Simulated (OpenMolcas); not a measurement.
# Ni²⁺ among point charges: CASSCF and CASPT2 levels and susceptibility

How does a field of 6 point charges split the states of Ni²⁺, and what χT follows?

Method: state-averaged CASSCF and CASPT2, spin-orbit coupling by RASSI with atomic mean-field integrals. Code: OpenMolcas 26.06.

### Step 1. The system

- Species: Ni²⁺ (nickel, Z = 28, 26 electrons)
- Basis: ANO-RCC-VDZP [5s4p2d1f], 34 functions
- Scalar Hamiltonian: DKH2, point nucleus
- Inactive shells: 1s 2s 2p 3s 3p
- Active space: 8 electrons in 5 orbitals (3d)
- Some configurations of this space: 3d⁸
- Orbitals: optimised for each spin and parity, averaged over all roots

Outer shells as boxes (Hund's rule):

3d8
```
3d [↑↓][↑↓][↑↓][↑ ][↑ ]
```

The ion sits among 6 point charges of -1.5 e arranged as a tetragonal octahedron (D4h), 1.99 Å from the ion, with the axial distance 1.851 Å.

Each step is its own input file, run in one work folder so that later steps find the files of earlier ones. Labels, J, g values, rates, χT and fits are worked out afterwards by a script from the matrices that RASSI stores. The input lists half of the charges; inversion (Group=XYZ) makes the rest.

### Step 2. One- and two-electron integrals

a.inp

```
&GATEWAY
Coord
1

Ni 0.0 0.0 0.0
Basis=ANO-RCC-VDZP
Group=XYZ
NoMove
AngMom=0.0 0.0 0.0
AMFI
XField
3 Angstrom 0
1.990000 0.000000 0.000000 -1.500000
0.000000 1.990000 0.000000 -1.500000
0.000000 0.000000 1.850700 -1.500000
&SEWARD
```

Command:

```sh
> OMP_NUM_THREADS=1 MOLCAS_MEM=1689 MOLCAS_PROJECT=a pymolcas a.inp > a.log
```

Standard output:

```text
Basis set label: NI.ANO-RCC...5S4P2D1F.

      Electronic valence basis set:
      ------------------
      Associated Effective Charge  28.000000 au
      Associated Actual Charge     28.000000 au
      Nuclear Model: Point charge

      Shell  nPrim  nBasis  Cartesian Spherical Contaminant
         s      21       5        X
         p      15       4        X
         d      10       2                 X
         f       6       1                 X
                  Relativistic Douglas-Kroll-Hess integrals:
                    - DKH order of Hamiltonian: 2
                    - DKH order of Properties : 0
                  Atomic mean-field integrals
```

### Step 3. CASSCF: triplets of even parity, 10 roots

a.inp

```
&RASSCF
FileOrb=start.orb
Symmetry=1
Spin=3
nActEl=8 0 0
Inactive=3 6
Ras2=5 0
CIRoot=10 10 1
SDav=10
CIMx=300
Iter=120 100
PrWF=0.3
OrbListing=Nothing
MaxOrb=0
>>> COPY $Project.JobIph JOB001
```

start.orb holds the contracted functions of the basis, ordered by shell, or the orbitals of the step before.

Standard output (excerpt; [...] marks lines left out):

```text
[...]
      Number of active orbitals                  5
[...]
      Spin quantum number                      1.0
[...]
      Active orbitals                            5   0
[...]
      Number of CSFs                            10
      Number of root(s) required                10
[...]
      Convergence after 15 iterations
[...]
      Natural orbitals and occupation numbers for root  1
      sym 1:   2.000000   2.000000   1.000000   2.000000   1.000000
      Natural orbitals and occupation numbers for root  2
      sym 1:   1.000000   2.000000   1.000000   2.000000   2.000000
      Natural orbitals and occupation numbers for root  3
      sym 1:   2.000000   1.077171   1.922829   1.922829   1.077171
::    RASSCF root number  1 Total energy:  -1523.11714122
::    RASSCF root number  2 Total energy:  -1523.10124766
::    RASSCF root number  3 Total energy:  -1523.09973281
[...]
::    RASSCF root number  7 Total energy:  -1523.08565034
::    RASSCF root number  8 Total energy:  -1523.01012446
::    RASSCF root number  9 Total energy:  -1523.01012446
::    RASSCF root number 10 Total energy:  -1523.00147057
```

### Step 4. CASSCF: singlets of even parity, 15 roots

a.inp

```
&RASSCF
FileOrb=start.orb
Symmetry=1
Spin=1
nActEl=8 0 0
Inactive=3 6
Ras2=5 0
CIRoot=15 15 1
SDav=15
CIMx=300
Iter=120 100
PrWF=0.3
OrbListing=Nothing
MaxOrb=0
>>> COPY $Project.JobIph JOB002
```

Command:

```sh
> OMP_NUM_THREADS=1 MOLCAS_MEM=1689 MOLCAS_PROJECT=a pymolcas a.inp > a.log
```

Standard output (excerpt; [...] marks lines left out):

```text
[...]
      Number of active orbitals                  5
[...]
      Spin quantum number                      0.0
[...]
      Active orbitals                            5   0
[...]
      Number of CSFs                            15
      Number of root(s) required                15
[...]
      Convergence after 11 iterations
[...]
      Natural orbitals and occupation numbers for root  1
      sym 1:   2.000000   1.817765   1.182235   1.182236   1.817765
      Natural orbitals and occupation numbers for root  2
      sym 1:   1.974210   1.974209   0.875743   1.393552   1.782286
      Natural orbitals and occupation numbers for root  3
      sym 1:   1.284360   1.715640   1.284360   2.000000   1.715640
::    RASSCF root number  1 Total energy:  -1523.03478569
::    RASSCF root number  2 Total energy:  -1523.03432614
::    RASSCF root number  3 Total energy:  -1523.02366562
[...]
::    RASSCF root number 12 Total energy:  -1522.97366296
::    RASSCF root number 13 Total energy:  -1522.97366296
::    RASSCF root number 14 Total energy:  -1522.97304549
::    RASSCF root number 15 Total energy:  -1522.81526885
```

### Step 5. RASSI: spin-orbit coupling between the states

a.inp

```
&RASSI
NrOfJobIphs=2 10 15
1 2 3 4 5 6 7 8 9 10
1 2 3 4 5 6 7 8 9 10 11 12 13 14 15
IphNames
JOB001
JOB002
EJob
SpinOrbit
DIPRint=1.0
SOCoupling=1000.0
Subsets=2
Property=9
'ANGMOM' 1 'ANGMOM' 2 'ANGMOM' 3 'MLTPL  1' 1 'MLTPL  1' 2 'MLTPL  1' 3
'AMFI' 1 'AMFI' 2 'AMFI' 3
SOProperty=3
'ANGMOM' 1 'ANGMOM' 2 'ANGMOM' 3
```

Standard output (excerpt; [...] marks lines left out):

```text
SPIN-FREE ENERGIES:
  (Shifted by EMIN (a.u.) =      -1523.1171412220)
 SF State       Relative EMIN(au)   Rel lowest level(eV)    D:o, cm**(-1)      L_eff
     1             0.0000000000        0.0000000000              0.0000         3.0
     2             0.0158935636        0.4324858983           3488.2340         3.0
     3             0.0174084129        0.4737070464           3820.7050         3.0
     4             0.0174084129        0.4737070464           3820.7050         3.0
     5             0.0301208029        0.8196288030           6610.7521         3.0
     6             0.0314908842        0.8569106136           6911.4502         3.0
     7             0.0314908842        0.8569106136           6911.4502         3.0
    11             0.0823555330        2.2410082166          18074.9502         2.2
    12             0.0828150833        2.2535132199          18175.8099         2.3
    13             0.0934756054        2.5436008019          20515.5240         2.1
[...]
Eigenvalues of complex Hamiltonian:
   -----------------------------------
  (Shifted by EMIN (a.u.) =      -1523.1171412220)
 SO State       Relative EMIN(au)   Rel lowest level(eV)    D:o, cm**(-1)     J-value
     1            -0.0011414370        0.0000000000              0.0000         2.7
     2            -0.0011414370        0.0000000000              0.0000         2.7
     3            -0.0011315627        0.0002686922              2.1671         3.1
     4             0.0134043251        0.3958103495           3192.4258         3.3
     5             0.0145195980        0.4261584734           3437.1999         3.2
     6             0.0145195980        0.4261584734           3437.1999         3.2
     7             0.0156562630        0.4570887036           3686.6690         3.1
     8             0.0170795611        0.4958186169           3999.0468         2.5
     9             0.0176240437        0.5106347439           4118.5470         2.5
    10             0.0182610757        0.5279692668           4258.3593         2.5
    11             0.0182610757        0.5279692668           4258.3593         2.5
[...]
```

These steps: 3.7 s of run time, 1 thread, shared host.

Spin-free states, with their symmetry labels:

| state | degeneracy | E (cm-1) | free-ion L (%) |
| --- | --- | --- | --- |
| 3B1 | 1 | 0 | F (100) |
| 3B2 | 1 | 3488 | F (100) |
| 3E | 2 | 3821 | F (100) |
| 3A2 | 1 | 6611 | F (100) |
| 3E | 2 | 6911 | F (99) |
| 1B1 | 1 | 18075 | D (93) |
| 1A1 | 1 | 18176 | D (87) |
| 1B2 | 1 | 20516 | D (98) |
| 1E | 2 | 21126 | D (95) |
| 3E | 2 | 23487 | P (98) |
| 3A2 | 1 | 25387 | P (100) |
| 1A1 | 1 | 27646 | G (93) |
| 1E | 2 | 27841 | G (98) |
| 1B1 | 1 | 29669 | G (93) |
| 1B2 | 1 | 30353 | G (98) |
| 1A2 | 1 | 30808 | G (100) |
| 1E | 2 | 31490 | G (97) |
| 1A1 | 1 | 31625 | G (93) |
| 1A1 | 1 | 66253 | S (99) |

With spin-orbit coupling:

| E (cm-1) | Degeneracy | Label | 2S+1 | g |
| --- | --- | --- | --- | --- |
| 0.0 | 2 | E | 3 | 0.00 0.00 5.27 |
| 2.2 | 1 | B2 | 3 |  |
| 3192 | 1 | B1 | 3 |  |
| 3437 | 2 | E | 3 | 0.00 0.00 1.49 |
| 3687 | 1 | A1 | 3 |  |
| 3999 | 1 | A2 | 3 |  |
| 4119 | 1 | B2 | 3 |  |
| 4258 | 2 | E | 3 | 0.00 0.00 0.56 |
| 4301 | 1 | B1 | 3 |  |
| 6057 | 1 | A1 | 3 |  |
| 6541 | 1 | A2 | 3 |  |
| 6767 | 2 | E | 3 | 0.00 0.00 0.16 |
| 7522 | 2 | E | 3 | 0.00 0.00 0.79 |
| 7532 | 1 | A1 | 3 |  |
| 7950 | 1 | B2 | 3 |  |
| 8015 | 1 | B1 | 3 |  |
| 18290 | 1 | B1 | 1 |  |
| 18404 | 1 | A1 | 1 |  |
| 20480 | 1 | B2 | 1 |  |
| 21093 | 2 | E | 1 | 0.00 0.00 1.93 |
| 23547 | 1 | B1 | 3 |  |
| 23755 | 1 | B2 | 3 |  |
| 23938 | 2 | E | 3 | 0.00 0.00 1.96 |
| 23983 | 1 | A1 | 3 |  |

Principal g values are given for doublets only; a zero marks a field direction without first-order Zeeman splitting.

Powder χT (cm³ K/mol): 1.55 at 2 K, 1.67 at 5 K, 1.69 at 10 K, 1.71 at 20 K, 1.72 at 50 K, 1.75 at 100 K, 1.78 at 150 K, 1.80 at 200 K, 1.83 at 250 K, 1.86 at 300 K.

### Step 6. CASPT2: IPEA 0.25, imaginary shift 0.1 (closed shells correlated: 3s 3p)

a.inp

```
>>> COPY JOB001 $Project.JobIph
&CASPT2
Multistate=10 1 2 3 4 5 6 7 8 9 10
NoMult
Frozen=2 3
IPEA=0.25
Imaginary=0.1
MaxIter=60
WThr=0.0 0.3 0.05
PrWF=0.5
NoMix
>>> COPY JOB002 $Project.JobIph
&CASPT2
Multistate=15 1 2 3 4 5 6 7 8 9 10 11 12 13 14 15
NoMult
Frozen=2 3
IPEA=0.25
Imaginary=0.1
MaxIter=60
WThr=0.0 0.3 0.05
PrWF=0.5
NoMix
```

Command:

```sh
> OMP_NUM_THREADS=1 MOLCAS_MEM=1689 MOLCAS_PROJECT=a pymolcas a.inp > a.log
```

Standard output:

```text
Orbital specifications:
      -----------------------

      Symmetry species                           1   2
                                                ag  au
      Frozen orbitals                            2   3
      Inactive orbitals                          1   3
      Active orbitals                            5   0
      Secondary orbitals                         7  13
      Deleted orbitals                           0   0
      Number of basis functions                 15  19
Type of calculation                        SS-CASPT2
      Fock operator                              state-specific
      IPEA shift                                 0.25
      Real shift                                 0.00
      Imaginary shift                            0.10
      The input orbitals will be transformed to quasi-canonical
Reference energy:       -1523.1171412220
      E2 (Non-variational):      -0.4674924680
      Shift correction:          -0.0001246244
      E2 (Variational):          -0.4676170924
      Total energy:           -1523.5847583144
      Residual norm:              0.0000000916
      Reference weight:           0.93394
      Contributions to the CASPT2 correlation energy
      Active & Virtual Only:         -0.2335713160
      One Inactive Excited:          -0.1796719204
      Two Inactive Excited:          -0.0542492316
Reference energy:       -1523.1012476584
      E2 (Non-variational):      -0.4644714146
      Shift correction:          -0.0001239823
      E2 (Variational):          -0.4645953969
      Total energy:           -1523.5658430553
      Residual norm:              0.0000002278
      Reference weight:           0.93472
      Contributions to the CASPT2 correlation energy
      Active & Virtual Only:         -0.2313188148
      One Inactive Excited:          -0.1789635290
      Two Inactive Excited:          -0.0541890708
::    CASPT2 Root  1     Total energy:  -1523.58475831
::    CASPT2 Root  2     Total energy:  -1523.56584306
::    CASPT2 Root  3     Total energy:  -1523.56577780
::    CASPT2 Root  4     Total energy:  -1523.56577780
::    CASPT2 Root  5     Total energy:  -1523.55240435
::    CASPT2 Root  6     Total energy:  -1523.55298392
::    CASPT2 Root  7     Total energy:  -1523.55298391
::    CASPT2 Root  8     Total energy:  -1523.48992502
::    CASPT2 Root  9     Total energy:  -1523.48992503
::    CASPT2 Root 10     Total energy:  -1523.47971160
Orbital specifications:
      -----------------------

      Symmetry species                           1   2
                                                ag  au
      Frozen orbitals                            2   3
      Inactive orbitals                          1   3
      Active orbitals                            5   0
      Secondary orbitals                         7  13
      Deleted orbitals                           0   0
      Number of basis functions                 15  19
Type of calculation                        SS-CASPT2
      Fock operator                              state-specific
      IPEA shift                                 0.25
      Real shift                                 0.00
      Imaginary shift                            0.10
      The input orbitals will be transformed to quasi-canonical
Reference energy:       -1523.0347856890
      E2 (Non-variational):      -0.4820157407
      Shift correction:          -0.0001392631
      E2 (Variational):          -0.4821550038
      Total energy:           -1523.5169406928
      Residual norm:              0.0000001275
      Reference weight:           0.93107
      Contributions to the CASPT2 correlation energy
      Active & Virtual Only:         -0.2398197474
      One Inactive Excited:          -0.1812324046
      Two Inactive Excited:          -0.0609635887
Reference energy:       -1523.0343261386
      E2 (Non-variational):      -0.4799276100
      Shift correction:          -0.0001385443
      E2 (Variational):          -0.4800661543
      Total energy:           -1523.5143922929
      Residual norm:              0.0000006560
      Reference weight:           0.93174
      Contributions to the CASPT2 correlation energy
      Active & Virtual Only:         -0.2387227181
      One Inactive Excited:          -0.1806832653
      Two Inactive Excited:          -0.0605216266
::    CASPT2 Root  1     Total energy:  -1523.51694069
::    CASPT2 Root  2     Total energy:  -1523.51439229
::    CASPT2 Root  3     Total energy:  -1523.50443648
::    CASPT2 Root  4     Total energy:  -1523.50077023
::    CASPT2 Root  5     Total energy:  -1523.50077073
::    CASPT2 Root  6     Total energy:  -1523.47092114
::    CASPT2 Root  7     Total energy:  -1523.46503017
::    CASPT2 Root  8     Total energy:  -1523.46503018
::    CASPT2 Root  9     Total energy:  -1523.45675932
::    CASPT2 Root 10     Total energy:  -1523.45461187
::    CASPT2 Root 11     Total energy:  -1523.45000140
::    CASPT2 Root 12     Total energy:  -1523.44933931
::    CASPT2 Root 13     Total energy:  -1523.44933932
::    CASPT2 Root 14     Total energy:  -1523.44536595
::    CASPT2 Root 15     Total energy:  -1523.32483476
```

This run took 1.1 s in all on 1 thread, shared host.

SS-CASPT2: lowest energy less the reference's lowest, -0.4676 hartree; reference weights 0.926 to 0.935.

Spin-free states, with their symmetry labels:

| state | degeneracy | E (cm-1) | free-ion L (%) |
| --- | --- | --- | --- |
| 3B1 | 1 | 0 | F (100) |
| 3B2 | 1 | 4151 | F (100) |
| 3E | 2 | 4166 | F (100) |
| 3E | 2 | 6974 | F (99) |
| 3A2 | 1 | 7101 | F (100) |
| 1B1 | 1 | 14884 | D (93) |
| 1A1 | 1 | 15444 | D (87) |
| 1B2 | 1 | 17629 | D (98) |
| 1E | 2 | 18433 | D (95) |
| 3E | 2 | 20814 | P (98) |
| 3A2 | 1 | 23055 | P (100) |
| 1A1 | 1 | 24984 | G (93) |
| 1E | 2 | 26277 | G (98) |
| 1B1 | 1 | 28093 | G (93) |
| 1B2 | 1 | 28564 | G (98) |
| 1A2 | 1 | 29576 | G (100) |
| 1E | 2 | 29721 | G (97) |
| 1A1 | 1 | 30593 | G (93) |
| 1A1 | 1 | 57047 | S (99) |

With spin-orbit coupling:

| E (cm-1) | Degeneracy | Label | 2S+1 | g |
| --- | --- | --- | --- | --- |
| 0 | 1 | B2 | 3 |  |
| 5 | 2 | E | 3 | 0.00 0.00 5.09 |
| 3680 | 1 | B1 | 3 |  |
| 3930 | 2 | E | 3 | 0.00 0.00 0.92 |
| 4010 | 1 | A1 | 3 |  |
| 4310 | 1 | A2 | 3 |  |
| 4420 | 1 | B2 | 3 |  |
| 4690 | 2 | E | 3 | 0.00 0.00 1.36 |
| 4750 | 1 | B1 | 3 |  |
| 6200 | 1 | A1 | 3 |  |
| 6600 | 1 | A2 | 3 |  |
| 7040 | 2 | E | 3 | 0.00 0.00 1.96 |
| 7770 | 2 | E | 3 | 0.00 0.00 1.37 |
| 7870 | 1 | A1 | 3 |  |
| 7990 | 1 | B2 | 3 |  |
| 8040 | 1 | B1 | 3 |  |
| 15150 | 1 | B1 | 1 |  |
| 15690 | 1 | A1 | 1 |  |
| 17610 | 1 | B2 | 1 |  |
| 18410 | 2 | E | 1 | 0.00 0.00 1.92 |
| 20840 | 1 | B1 | 3 |  |
| 21040 | 1 | B2 | 3 |  |
| 21250 | 2 | E | 3 | 0.00 0.00 1.95 |
| 21300 | 1 | A1 | 3 |  |

Powder χT (cm³ K/mol): 0.83 at 2 K, 1.41 at 5 K, 1.58 at 10 K, 1.63 at 20 K, 1.65 at 50 K, 1.68 at 100 K, 1.70 at 150 K, 1.73 at 200 K, 1.75 at 250 K, 1.77 at 300 K.

### Step 7. The methods side by side

A. CASSCF
B. SS-CASPT2, IPEA 0.25, imaginary shift 0.1 (closed shells correlated: 3s 3p)

| method | ground state | first state of that spin (cm-1) | first gap with spin-orbit (cm-1) | χT at 300 K |
| --- | --- | --- | --- | --- |
| A | 3B1 | 3B2 3488 | 2.2 | 1.86 |
| B | 3B1 | 3B2 4151 | 5.3 | 1.77 |

### Step 8. Summary of results

| quantity | value |
| --- | --- |
| method | SS-CASPT2, IPEA 0.25, imaginary shift 0.1 (closed shells correlated: 3s 3p) |
| spin-free ground state | 3B1, 1-fold in its orbital part |
| first state of the same spin within the active space | 3B2 at 4150 cm⁻¹ |
| lowest level | 1-fold B2 |
| next level | 5.3 cm⁻¹ |
| χT at 300 K | 1.77 cm³ K/mol |
| effective moment at 300 K | 3.77 μB |

Cost by method:

| method | time of its own steps | time with the reference |
| --- | --- | --- |
| A. CASSCF | 3.7 s | 3.7 s |
| B. SS-CASPT2, IPEA 0.25, imaginary shift 0.1, +3s 3p | 1.1 s | 4.8 s |

Times are of one thread on a shared host.

**Reading.** The spin-free ground state (3B1) comes to 100 % from free-ion F terms and keeps the highest spin of the shell. χT at 300 K is 1.77, against 1.00 cm³ K/mol for the spin alone, so orbital moment adds to it. The field of point charges can differ much from that of real complexes. Point charges carry no covalency, so the field is a model and not that of real ligands.
